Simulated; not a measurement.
# CsTl3Au3: what a guessed cell relaxes into, part 2 of 3

The task: take a trial cell of CsTl3Au3 to zero force and stress.

DFT PBE, scalar-relativistic, plane waves, PAW. The steps go on from the part before.

**3. Full relaxation**

Edit input.yaml of step 2 so:

```diff
@@ -16,3 +16,3 @@
 kpoints:
-  mp_grid: { grid: [4, 4, 4] }
+  mp_grid: { grid: [6, 6, 6] }
 hamiltonian:
@@ -21,3 +21,2 @@
   occupations: { method: gaussian, width: 0.1 }
-  lower_state_search: "off"
 output:
@@ -26 +25,10 @@
   eigenvalues: true
+  write_density: true
+  write_potential: true
+  elf: true
+  volumetric_format: npy
+relax:
+  adjacent_minimum: "off"
+  f_tol: 0.01
+  max_steps: 80
+  cell: { stress_tol: 0.05 }
```

Run with:

```
> dft run input.yaml --threads 1 --pin off --max-ram 2048MiB --backend cpu --events-out ev --progress --plain --runs-dir out
```

Standard output:

```text
Warning: RAYON_NUM_THREADS=1 ignored (pool sized by the plan → 1); use --threads N
Engine: dft, aarch64-unknown-linux-gnu
Pseudopotentials: kind: paw
Pseudopotential: Cs, paw, valence charge 9, recommended cutoff 420 eV (normal), Cs.paw
Pseudopotential: Tl, paw, valence charge 13, recommended cutoff 420 eV (normal), Tl.paw
Pseudopotential: Au, paw, valence charge 19, recommended cutoff 420 eV (normal), Au.paw
Functional definition: PBE
  parameter kappa = 0.804
  parameter beta = 0.06672455060314922
  exchange = pbe_x(kappa = kappa, mu = beta*pi^2/3)
  correlation = pbe_c(beta = beta)
Crystal: 7 atoms, lattice volume = 220.761 Å³
Basis set: ecut = 420 eV, 4337 PW (Γ), exchange–correlation on 90×90×90 points (8 copies of the dense FFT grid, shifted against one another)
Bands: 63, of which v1, the nominal top of the filled ones, is band 53 counted from 1 (52 counted from 0)
Symmetry: 48 space group operations
Space group: Pm-3m (ITA 221), of the structure as read, at distance tolerance 6.0e-5 Å
k-points: 20 of 216
Non-local potential: Cs, projectors of the file, l = 0: 3, l = 1: 2, l = 2: 2, l = 3: 2
Non-local potential: Tl, projectors of the file, l = 0: 2, l = 1: 2, l = 2: 2, l = 3: 1
Non-local potential: Au, projectors of the file, l = 0: 3, l = 1: 2, l = 2: 2, l = 3: 1
PAW form: soft (Blöchl's): semilocal exchange-correlation on the pseudo side does not see the compensation charge
PAW one-centre angular grid: Cs, 194 points (default); XC on 64 Gauss nodes
PAW one-centre angular grid: Tl, 590 points (default); XC on 64 Gauss nodes
PAW one-centre angular grid: Au, 590 points (default); XC on 64 Gauss nodes
Initial density: superposition of atomic densities (neutral atoms: chi_scale 0, normalization atom), corrected by the library's trained network
Initial wavefunctions: pseudopotential atomic-orbital guess
Functional: x = pbe(κ = 0.804, μ = 0.2195149727645171), c = pbe(β = 0.06672455060314922)
SCF iter   1: F=—  HF=-79447.608324 eV  |F-HF|=—  |Δ(HF+E_count)|=         —  Δρ=2.78e-3  dr2=1.73e-2  ethr=1.77e-3  ⟨swp⟩=7.6  Hψ=5151  notcnv=0  defer=8
preconditioner: auto → LDOS  [metal: Δε(μ)=0.109 eV  Ē_g=9.912 eV  σ=0.100 eV  W_gap=0.50  n_scr=56 (ndim 8)  ℏωp=22.2 eV  f_vac=0.070  D(μ)=2.15/eV (n_scr^D=6)  β→1.0]
SCF iter   2: F=—  HF=-79447.608401 eV  |F-HF|=—  |Δ(HF+E_count)|=   7.71e-5  Δρ=1.00e-3  dr2=1.96e-3  ethr=1.64e-5  ⟨swp⟩=2.1  Hψ=2271  notcnv=0  defer=23
SCF iter   3: F=—  HF=-79447.608266 eV  |F-HF|=—  |Δ(HF+E_count)|=   1.35e-4  Δρ=4.24e-4  dr2=3.62e-4  ethr=1.87e-6  ⟨swp⟩=2.0  Hψ=2001  notcnv=0  defer=23
SCF iter   4: F=—  HF=-79447.608227 eV  |F-HF|=—  |Δ(HF+E_count)|=   3.89e-5  Δρ=2.09e-4  dr2=1.21e-4  ethr=3.45e-7  ⟨swp⟩=2.0  Hψ=2179  notcnv=0  defer=23
SCF iter   5: F=—  HF=-79447.608212 eV  |F-HF|=—  |Δ(HF+E_count)|=   1.45e-5  Δρ=6.43e-5  dr2=1.18e-5  ethr=1.15e-7  ⟨swp⟩=2.0  Hψ=1547  notcnv=0  defer=23
SCF iter   6: F=—  HF=-79447.608063 eV  |F-HF|=—  |Δ(HF+E_count)|=   1.49e-4  Δρ=1.68e-5  dr2=7.40e-7  ethr=1.12e-8  ⟨swp⟩=2.0  Hψ=1890  notcnv=0  defer=23
SCF iter   7: F=-79447.608063 eV  HF=-79447.608063 eV  |F-HF|=2.34e-8  |Δ(HF+E_count)|=   4.45e-9  Δρ=4.34e-6  dr2=4.61e-8  ethr=9.52e-11  ⟨swp⟩=14.7  Hψ=9599  notcnv=0
SCF 1 converged in 7 iterations: F = -79447.608063 eV  dr2 = 4.61e-8
relax step   1: F+E_penalty+E_count = -79447.60806340 eV  Δ(F+E_penalty+E_count) = +0.000e0 eV  max|allowed force component| = 5.439e-29 eV/Å  Δτ_max = 0.0000 Å  P = +2.700 GPa  Ω = 220.761 Å³  (7 SCF iters, dr2 threshold 1.00e-7 eV, accepted)
Crystal: 7 atoms, lattice volume = 240.922 Å³
Basis set: ecut = 420 eV, 4729 PW (Γ), exchange–correlation on 90×90×90 points (8 copies of the dense FFT grid, shifted against one another)
Initial density: handed on by an earlier stage of this run
Initial wavefunctions: those handed on with the density
iter 1 solved again at ethr=5.35e-4 eV; its pass at ethr=3.10e-3 eV (dr2=5.62e-1 eV) is discarded
SCF iter   1: F=—  HF=-79447.929740 eV  |F-HF|=—  |Δ(HF+E_count)|=         —  Δρ=9.09e-3  dr2=5.88e-1  ethr=5.35e-4  ⟨swp⟩=1.6  Hψ=5645  notcnv=0
preconditioner: auto → LDOS  [metal: Δε(μ)=0.090 eV  Ē_g=9.723 eV  σ=0.100 eV  W_gap=0.45  n_scr=56 (ndim 8)  ℏωp=21.3 eV  f_vac=0.087  D(μ)=1.64/eV (n_scr^D=6)  β→1.0]
SCF iter   2: F=—  HF=-79448.030983 eV  |F-HF|=—  |Δ(HF+E_count)|=   1.01e-1  Δρ=1.67e-2  dr2=1.10e0  ethr=5.35e-4  ⟨swp⟩=3.1  Hψ=2823  notcnv=0  defer=1
SCF iter   3: F=—  HF=-79447.805864 eV  |F-HF|=—  |Δ(HF+E_count)|=   2.25e-1  Δρ=4.71e-3  dr2=8.99e-2  ethr=5.35e-4  ⟨swp⟩=2.1  Hψ=1965  notcnv=0  defer=57
SCF iter   4: F=—  HF=-79447.785799 eV  |F-HF|=—  |Δ(HF+E_count)|=   2.01e-2  Δρ=2.66e-4  dr2=1.39e-4  ethr=8.56e-5  ⟨swp⟩=2.0  Hψ=1565  notcnv=0  defer=57
SCF iter   5: F=—  HF=-79447.785770 eV  |F-HF|=—  |Δ(HF+E_count)|=   2.89e-5  Δρ=5.40e-5  dr2=3.09e-6  ethr=1.32e-7  ⟨swp⟩=2.6  Hψ=2431  notcnv=0  defer=65
SCF iter   6: F=-79447.785772 eV  HF=-79447.785772 eV  |F-HF|=1.39e-7  |Δ(HF+E_count)|=   2.09e-6  Δρ=1.46e-5  dr2=4.96e-7  ethr=6.67e-10  ⟨swp⟩=15.4  Hψ=10716  notcnv=0
SCF 2 converged in 6 iterations: F = -79447.785772 eV  dr2 = 4.96e-7
  Residual-converged pass: ⟨swp⟩=1.0  Hψ=1340  notcnv=0  max |occ|·‖R‖ = 7.0e-9 eV (tolerance 1.0e-8 eV)  dr2=4.96e-7  dr2_onsite=5.21e-8  max |Δocc| = 2.9e-10
relax step   2: F+E_penalty+E_count = -79447.78577229 eV  Δ(F+E_penalty+E_count) = -1.777e-1 eV  max|allowed force component| = 4.344e-29 eV/Å  Δτ_max = 0.0000 Å  P = +0.438 GPa  Ω = 240.922 Å³  energy of the carried Pulay correction = -3.851e-3 eV  (6 SCF iters, dr2 threshold 7.00e-7 eV, accepted)
Crystal: 7 atoms, lattice volume = 245.253 Å³
Basis set: ecut = 420 eV, 4801 PW (Γ), exchange–correlation on 90×90×90 points (8 copies of the dense FFT grid, shifted against one another)
iter 1 solved again at ethr=2.83e-5 eV; its pass at ethr=3.10e-3 eV (dr2=2.97e-2 eV) is discarded
SCF iter   1: F=—  HF=-79447.799753 eV  |F-HF|=—  |Δ(HF+E_count)|=         —  Δρ=2.00e-3  dr2=3.12e-2  ethr=2.83e-5  ⟨swp⟩=2.0  Hψ=5389  notcnv=0
preconditioner: auto → LDOS  [metal: Δε(μ)=0.008 eV  Ē_g=9.592 eV  σ=0.100 eV  W_gap=0.04  n_scr=56 (ndim 8)  ℏωp=21.1 eV  f_vac=0.090  D(μ)=3.34/eV (n_scr^D=18)  β→1.0]
SCF iter   2: F=—  HF=-79447.797694 eV  |F-HF|=—  |Δ(HF+E_count)|=   2.06e-3  Δρ=2.53e-3  dr2=2.04e-2  ethr=2.83e-5  ⟨swp⟩=2.0  Hψ=1652  notcnv=0
SCF iter   3: F=—  HF=-79447.792783 eV  |F-HF|=—  |Δ(HF+E_count)|=   4.91e-3  Δρ=1.49e-4  dr2=8.09e-5  ethr=1.94e-5  ⟨swp⟩=2.0  Hψ=1753  notcnv=0
SCF iter   4: F=—  HF=-79447.792667 eV  |F-HF|=—  |Δ(HF+E_count)|=   1.16e-4  Δρ=4.97e-5  dr2=1.07e-5  ethr=7.71e-8  ⟨swp⟩=2.0  Hψ=1759  notcnv=0
SCF iter   5: F=—  HF=-79447.792668 eV  |F-HF|=—  |Δ(HF+E_count)|=   8.72e-7  Δρ=1.72e-5  dr2=9.06e-7  ethr=1.02e-8  ⟨swp⟩=2.0  Hψ=1913  notcnv=0
SCF iter   6: F=-79447.792668 eV  HF=-79447.792668 eV  |F-HF|=6.58e-9  |Δ(HF+E_count)|=   1.46e-8  Δρ=6.67e-6  dr2=9.74e-8  ethr=4.56e-10  ⟨swp⟩=13.1  Hψ=9760  notcnv=0
SCF 3 converged in 6 iterations: F = -79447.792668 eV  dr2 = 9.74e-8
relax step   3: F+E_penalty+E_count = -79447.79266781 eV  Δ(F+E_penalty+E_count) = -6.896e-3 eV  max|allowed force component| = 1.920e-29 eV/Å  Δτ_max = 0.0000 Å  P = +0.139 GPa  Ω = 245.253 Å³  energy of the carried Pulay correction = -4.635e-3 eV  (6 SCF iters, dr2 threshold 4.79e-7 eV, accepted)
Crystal: 7 atoms, lattice volume = 247.332 Å³
Basis set: ecut = 420 eV, 4945 PW (Γ), exchange–correlation on 90×90×90 points (8 copies of the dense FFT grid, shifted against one another)
iter 1 solved again at ethr=5.53e-6 eV; its pass at ethr=3.10e-3 eV (dr2=5.81e-3 eV) is discarded
SCF iter   1: F=—  HF=-79447.795030 eV  |F-HF|=—  |Δ(HF+E_count)|=         —  Δρ=9.62e-4  dr2=7.39e-3  ethr=5.53e-6  ⟨swp⟩=2.1  Hψ=5335  notcnv=0
preconditioner: auto → LDOS  [metal: Δε(μ)=0.004 eV  Ē_g=9.559 eV  σ=0.100 eV  W_gap=0.02  n_scr=56 (ndim 8)  ℏωp=21.0 eV  f_vac=0.091  D(μ)=3.65/eV (n_scr^D=18)  β→1.0]
SCF iter   2: F=—  HF=-79447.794431 eV  |F-HF|=—  |Δ(HF+E_count)|=   5.99e-4  Δρ=1.17e-3  dr2=4.26e-3  ethr=5.53e-6  ⟨swp⟩=2.0  Hψ=1666  notcnv=0
SCF iter   3: F=—  HF=-79447.793407 eV  |F-HF|=—  |Δ(HF+E_count)|=   1.02e-3  Δρ=8.91e-5  dr2=4.01e-5  ethr=4.06e-6  ⟨swp⟩=2.0  Hψ=1645  notcnv=0
SCF iter   4: F=—  HF=-79447.793286 eV  |F-HF|=—  |Δ(HF+E_count)|=   1.21e-4  Δρ=2.70e-5  dr2=3.87e-6  ethr=3.82e-8  ⟨swp⟩=2.0  Hψ=2258  notcnv=0
SCF iter   5: F=—  HF=-79447.793286 eV  |F-HF|=—  |Δ(HF+E_count)|=   1.98e-7  Δρ=9.05e-6  dr2=2.59e-7  ethr=3.68e-9  ⟨swp⟩=2.1  Hψ=1833  notcnv=0
SCF iter   6: F=-79447.793286 eV  HF=-79447.793286 eV  |F-HF|=1.51e-8  |Δ(HF+E_count)|=   4.98e-8  Δρ=3.69e-6  dr2=2.99e-8  ethr=4.63e-11  ⟨swp⟩=10.2  Hψ=8819  notcnv=0
SCF 4 converged in 6 iterations: F = -79447.793286 eV  dr2 = 2.99e-8
relax step   4: F+E_penalty+E_count = -79447.79328571 eV  Δ(F+E_penalty+E_count) = -6.179e-4 eV  max|allowed force component| = 2.389e-29 eV/Å  Δτ_max = 0.0000 Å  P = +0.015 GPa  Ω = 247.332 Å³  energy of the carried Pulay correction = -5.006e-3 eV  (6 SCF iters, dr2 threshold 4.86e-8 eV, accepted)
Initial wavefunctions: pseudopotential atomic-orbital guess (no wavefunctions were taken with the density)
iter 1 solved again at ethr=7.64e-7 eV; its pass at ethr=3.10e-3 eV (dr2=8.02e-4 eV) is discarded
SCF iter   1: F=—  HF=-79447.777762 eV  |F-HF|=—  |Δ(HF+E_count)|=         —  Δρ=5.15e-4  dr2=2.95e-5  ethr=7.64e-7  ⟨swp⟩=3.0  Hψ=8502  notcnv=0
preconditioner: auto → LDOS  [metal: Δε(μ)=0.029 eV  Ē_g=9.549 eV  σ=0.100 eV  W_gap=0.16  n_scr=56 (ndim 8)  ℏωp=21.0 eV  f_vac=0.092  D(μ)=3.74/eV (n_scr^D=18)  β→1.0]
SCF iter   2: F=—  HF=-79447.797370 eV  |F-HF|=—  |Δ(HF+E_count)|=   1.96e-2  Δρ=5.90e-5  dr2=1.23e-5  ethr=2.81e-8  ⟨swp⟩=3.0  Hψ=2167  notcnv=0
SCF iter   3: F=—  HF=-79447.797363 eV  |F-HF|=—  |Δ(HF+E_count)|=   7.39e-6  Δρ=3.30e-5  dr2=2.16e-6  ethr=1.17e-8  ⟨swp⟩=2.5  Hψ=2056  notcnv=0
SCF iter   4: F=—  HF=-79447.797261 eV  |F-HF|=—  |Δ(HF+E_count)|=   1.01e-4  Δρ=9.31e-6  dr2=2.68e-7  ethr=2.06e-9  ⟨swp⟩=2.0  Hψ=2255  notcnv=0
SCF iter   5: F=—  HF=-79447.797264 eV  |F-HF|=—  |Δ(HF+E_count)|=   2.99e-6  Δρ=5.11e-6  dr2=4.60e-8  ethr=2.55e-10  ⟨swp⟩=2.3  Hψ=2065  notcnv=0
SCF iter   6: F=—  HF=-79447.797265 eV  |F-HF|=—  |Δ(HF+E_count)|=   4.03e-7  Δρ=8.57e-7  dr2=1.73e-9  ethr=4.38e-11  ⟨swp⟩=2.0  Hψ=2059  notcnv=0
SCF iter   7: F=—  HF=-79447.797265 eV  |F-HF|=—  |Δ(HF+E_count)|=   6.48e-9  Δρ=2.15e-7  dr2=1.53e-10  ethr=1.65e-12  ⟨swp⟩=2.0  Hψ=1764  notcnv=0
SCF iter   8: F=-79447.797265 eV  HF=-79447.797265 eV  |F-HF|=4.37e-11  |Δ(HF+E_count)|=  2.18e-10  Δρ=2.93e-8  dr2=2.57e-12  ethr=1.00e-12  ⟨swp⟩=6.8  Hψ=5787  notcnv=0
SCF 5 converged in 8 iterations: F = -79447.797265 eV  dr2 = 2.57e-12
relax step   5: F+E_penalty+E_count = -79447.79726489 eV  Δ(F+E_penalty+E_count) = -3.979e-3 eV  max|allowed force component| = 1.956e-29 eV/Å  Δτ_max = 0.0000 Å  P = +0.002 GPa  Ω = 247.332 Å³  stress off target by 1.93e-3 GPa  SCF on the basis re-selected at this cell (its energy is not comparable with the rows above)  (8 SCF iters)
basis re-selected at this cell: Δ(F+E_penalty+E_count) = -3.979e-3 eV, ΔP = -0.013 GPa vs the last step (what re-selecting the basis moved, of the pressure what is left beyond the Pulay correction that the steps carried, after the strain that the cell walked since its last selection, with what the two solves' SCF thresholds leave and, on support functions, any second-order correction that the steps lacked; it is no measure of the basis error at this ecutwfc). This SCF's stress stands 1.93e-3 GPa from its target on what of the cell is left free (relax.cell.stress_tol is 5.00e-2 GPa) and its largest allowed force component is 1.96e-29 eV/Å (relax.f_tol is 1.00e-2 eV/Å): within both
SCF converged after 8 iterations
Free energy (F): -79447.797265 eV
Harris-Foulkes:  -79447.797265 eV  (|F-HF|=4.37e-11)
Internal energy: -79447.778607 eV  (E = F + TS)
E sigma→0 (E₀):  -79447.787936 eV
Entropy (-TS):   -0.018658 eV (-2.665 meV/atom)
Fermi energy:    8.003688 eV
--- Per-component energies (eV) ---
  E_band       = -1397.382292
  E_kinetic    = 2960.022922
  E_local      = -12477.991074  (includes V_loc(G=0)·N_el)
  E_nonlocal   = 1204.261243
  E_hartree    = 5108.870356
  E_xc         = -1547.171101
  E_vxc        = -1373.183274  (∫ρ·V_xc dr)
  E_paw        = -64680.937371  (= ΣΔE_a)
  E_vpaw       = -1928.237334  (= ΣTr[D̂ρ^β])
  E_aug_tail   = 0.004449  (compensation charges beyond the density's cutoff)
  E_ewald      = -10014.838031
  E_smearing   = -0.018658  (= −TS)
  E_closure    = 0.000000  (closes the sum)
  Σ components = -79447.797265   (vs F -79447.797265, Δ=0.00e0)
--- Forces (eV/Å), atoms counted from 1 ---
  atom   1  Cs    -0.00000000     0.00000000    -0.00000000
  atom   2  Tl     0.00000000    -0.00000000    -0.00000000
  atom   3  Tl     0.00000000    -0.00000000     0.00000000
  atom   4  Tl    -0.00000000     0.00000000     0.00000000
  atom   5  Au     0.00000000     0.00000000     0.00000000
  atom   6  Au     0.00000000     0.00000000    -0.00000000
  atom   7  Au    -0.00000000     0.00000000    -0.00000000
  max |Σ_I F_I| component: 1.39e-29 eV/Å
--- Stress (GPa, compression-positive) ---
        0.001934       0.000000       0.000000
        0.000000       0.001934      -0.000000
        0.000000      -0.000000       0.001934
  P = ⅓ Tr σ = 0.0019 GPa (0.019 kbar)
--- Band table (eV; the first three rows and the last of 20) ---
  k-point 0: bands = ["-96.3862", "-96.3862", "-96.3862", "-47.9158", "-47.9158", "-47.9158", "-47.9158", "-47.9158", "-47.9158", "-47.6792", "-47.6792", "-47.6792", "-15.5751", "-4.1819", "-4.1819", "-4.0814", "-4.0310", "-4.0310", "-4.0310", "-3.9099", "-3.9099", "-3.9099", "-3.7904", "-3.7904", "-3.7231", "-3.6738", "-3.6738", "-3.6738", "-2.6998", "-2.6998", "-2.6998", "0.3210", "1.2437", "1.2437", "4.8838", "4.8838", "4.8838", "5.0813", "5.0813", "5.0813", "5.1224", "5.1688", "5.2627", "5.2627", "5.3901", "5.3901", "5.3901", "5.7991", "5.7991", "7.5524", "7.5524", "7.5524", "8.0294", "8.0294", "8.2528", "8.8543", "8.8543", "8.8543", "11.3697", "11.3697", "11.3697", "11.5165", "11.5165"]
  k-point 1: bands = ["-96.3862", "-96.3862", "-96.3862", "-47.9158", "-47.9158", "-47.9158", "-47.9158", "-47.9158", "-47.9158", "-47.6792", "-47.6792", "-47.6792", "-15.5727", "-4.2995", "-4.1807", "-4.1047", "-4.0308", "-4.0287", "-4.0287", "-3.9238", "-3.9238", "-3.9099", "-3.7846", "-3.7845", "-3.7227", "-3.6739", "-3.6732", "-3.6732", "-2.6814", "-2.6814", "-2.6024", "0.4570", "1.3067", "1.3563", "4.8802", "4.8802", "4.8904", "5.0386", "5.0744", "5.0854", "5.0854", "5.1009", "5.1936", "5.2614", "5.3484", "5.3484", "5.3900", "5.6521", "5.7113", "7.0717", "7.2133", "7.6029", "7.6029", "8.0626", "8.7098", "8.7098", "9.0880", "10.1535", "10.7563", "11.3313", "11.3313", "11.3641", "11.9556"]
  k-point 2: bands = ["-96.3862", "-96.3862", "-96.3862", "-47.9159", "-47.9158", "-47.9158", "-47.9158", "-47.9158", "-47.9158", "-47.6792", "-47.6792", "-47.6792", "-15.5678", "-4.5248", "-4.1783", "-4.1090", "-4.0305", "-4.0223", "-4.0223", "-3.9525", "-3.9525", "-3.9099", "-3.7730", "-3.7729", "-3.7214", "-3.6742", "-3.6719", "-3.6719", "-2.6453", "-2.6453", "-2.4612", "0.7181", "1.4514", "1.6378", "4.6583", "4.7438", "4.8727", "4.8727", "4.9054", "5.0588", "5.1044", "5.1044", "5.2554", "5.2587", "5.2587", "5.2616", "5.3898", "5.4904", "5.5609", "6.7108", "6.9925", "7.6849", "7.6849", "8.0204", "8.4954", "8.4954", "8.6731", "11.3267", "11.3529", "11.4358", "11.4358", "12.0608", "12.6659"]
  k-point 19: bands = ["-96.3862", "-96.3862", "-96.3862", "-47.9160", "-47.9160", "-47.9160", "-47.9157", "-47.9157", "-47.9157", "-47.6794", "-47.6791", "-47.6791", "-15.5458", "-4.6639", "-4.6639", "-4.6639", "-3.9831", "-3.9831", "-3.9831", "-3.9577", "-3.9577", "-3.9577", "-3.7132", "-3.7132", "-3.7132", "-3.6918", "-3.6573", "-3.6573", "-2.2453", "-2.2453", "-2.2453", "2.5241", "2.5241", "2.5241", "4.0780", "4.0780", "4.0780", "4.4282", "4.4991", "4.4991", "4.4991", "4.8776", "4.8776", "5.1252", "5.1252", "5.1252", "5.2816", "5.2816", "5.2816", "5.9181", "5.9181", "5.9181", "8.1358", "8.5356", "8.5356", "9.4078", "11.3436", "11.3436", "11.3436", "12.8521", "12.8521", "12.8521", "13.0792"]
--- Relaxed structure (4 steps of the walk, 4 accepted, 1 SCFs on fresh bases) ---
  F+E_penalty+E_count = -79447.79726489 eV   max|allowed force component| = 1.956e-29 eV/Å   (the final SCF, on the basis selected at the relaxed cell)
  cell:  # Å, volume = 247.3320 Å³
    - [6.277115167403198, -2.208800904969111e-33, 1.6691392851356043e-33]
    - [-2.0854210179068038e-33, 6.277115167403198, 0.0]
    - [1.9259299443872355e-33, 0.0, 6.277115167403198]
  atoms:
    - { symbol: Cs, position: [0.5, 0.5, 0.5] }
    - { symbol: Tl, position: [-9.894788777938116e-46, 0.5, 0.5] }
    - { symbol: Tl, position: [0.5, 0.5, -4.1395779829907926e-47] }
    - { symbol: Tl, position: [0.5, -5.063285466798655e-47, 0.5] }
    - { symbol: Au, position: [4.663439866168863e-47, 0.5, -2.208177956542094e-47] }
    - { symbol: Au, position: [0.5, -3.549431535002436e-46, -2.2087727564201905e-47] }
    - { symbol: Au, position: [2.45894353328482e-46, 5.623953233068146e-47, 0.5] }
```

Run time: 3.1 min. Hardware: 1 thread of Arm Neoverse N1, shared host; peak memory 0.62 GiB.

Relaxation path:

```csv
step,E - E(step 1) (eV/cell),largest force component (eV/Å),pressure (GPa),volume (Å³)
1,0.0000,0.0000,2.70,220.76
2,-0.1777,0.0000,0.44,240.92
3,-0.1846,0.0000,0.14,245.25
4,-0.1852,0.0000,0.01,247.33
5,-0.1892,0.0000,0.00,247.33
```

Step 1 is the start. Step 5 repeats the geometry before it on a plane-wave basis chosen anew for that cell, so its energy need not be comparable with the rows above.

|  | before | after | change |
| --- | --- | --- | --- |
| a (Å) | 6.044 | 6.277 | +3.9 % |
| b (Å) | 6.044 | 6.277 | +3.9 % |
| c (Å) | 6.044 | 6.277 | +3.9 % |
| volume (Å³/atom) | 31.54 | 35.33 | +12.0 % |
| shortest distance (Å) | 3.022 | 3.139 | +3.9 % |
| space group (0.01 Å) | Pm-3m | Pm-3m | same |

The run keeps the 48 symmetry operations of the start, so it could not have lowered the symmetry.

Density in a lattice plane of the grid's cell (edges 6.28 and 6.28 Å, at 0.500 of the third edge), which holds Cs and Tl and Au.

Ten even steps from '0' (-0.06 e/Å³) to '9' (15.06 e/Å³):
```
763100000013431000000136
321000000001110000000012
000000000000000000000000
000000000000000000000000
000000000000000000000000
000000000000000000000000
000000000000000000000000
110000000000000000000001
431000000000000000000013
642100000000000000000124
431000000000000000000013
110000000000000000000001
000000000000000000000000
000000000000000000000000
000000000000000000000000
000000000000000000000000
000000000000000000000000
321000000001110000000012
763100000013431000000136
984100000124642100000148
```
Columns run along the first of these edges and rows up along the second, over one cell in 24 and 20 even steps from the bottom left corner. Atoms in the plane (fractional): Cs at (0.50, 0.50), Tl at (1.00, 0.50), Tl at (0.50, 1.00), Au at (0.00, 1.00).

ELF in the same plane.

Ten even steps from ' ' (0.02) to '@' (0.87):
```
####**==--::::::--==::      ::==--::::::--==**##
**++++==--::::::--====--::--====--::::::--==++++
====------::::::::--==========--::::::::------==
::::::::::::......::::::::::::::......::::::::::
::::::::....        ..........        ....::::::
----::::::..    ..--++******++--..    ..::::::--
======--::..  ..++%%@@@@@@@@@@%%++..  ..::--====
::--====--..  --%%@@@@%%%%%%@@@@%%--  ..--====--
    ::==--::..==@@@@##--..--##@@@@==..::--==::  
    ..====::..++@@@@++      ++@@@@++..::====..  
    ::==--::..==@@@@##--..--##@@@@==..::--==::  
::--====--..  --%%@@@@%%%%%%@@@@%%--  ..--====--
======--::..  ..++%%@@@@@@@@@@%%++..  ..::--====
----::::::..    ..--++******++--..    ..::::::--
::::::::....        ..........        ....::::::
::::::::::::......::::::::::::::......::::::::::
====------::::::::--==========--::::::::------==
**++++==--::::::--====--::--====--::::::--==++++
####**==--::::::--==::      ::==--::::::--==**##
@@%%**++--::::::====..      ..====::::::--++**%%
```
Columns run along the first of these edges and rows up along the second, over one cell in 24 and 20 even steps from the bottom left corner. Atoms in the plane (fractional): Cs at (0.50, 0.50), Tl at (1.00, 0.50), Tl at (0.50, 1.00), Au at (0.00, 1.00).

Both are smooth fields of the valence electrons: close to the nuclei they are not physical.

(Part 2 of 3 ends here.)
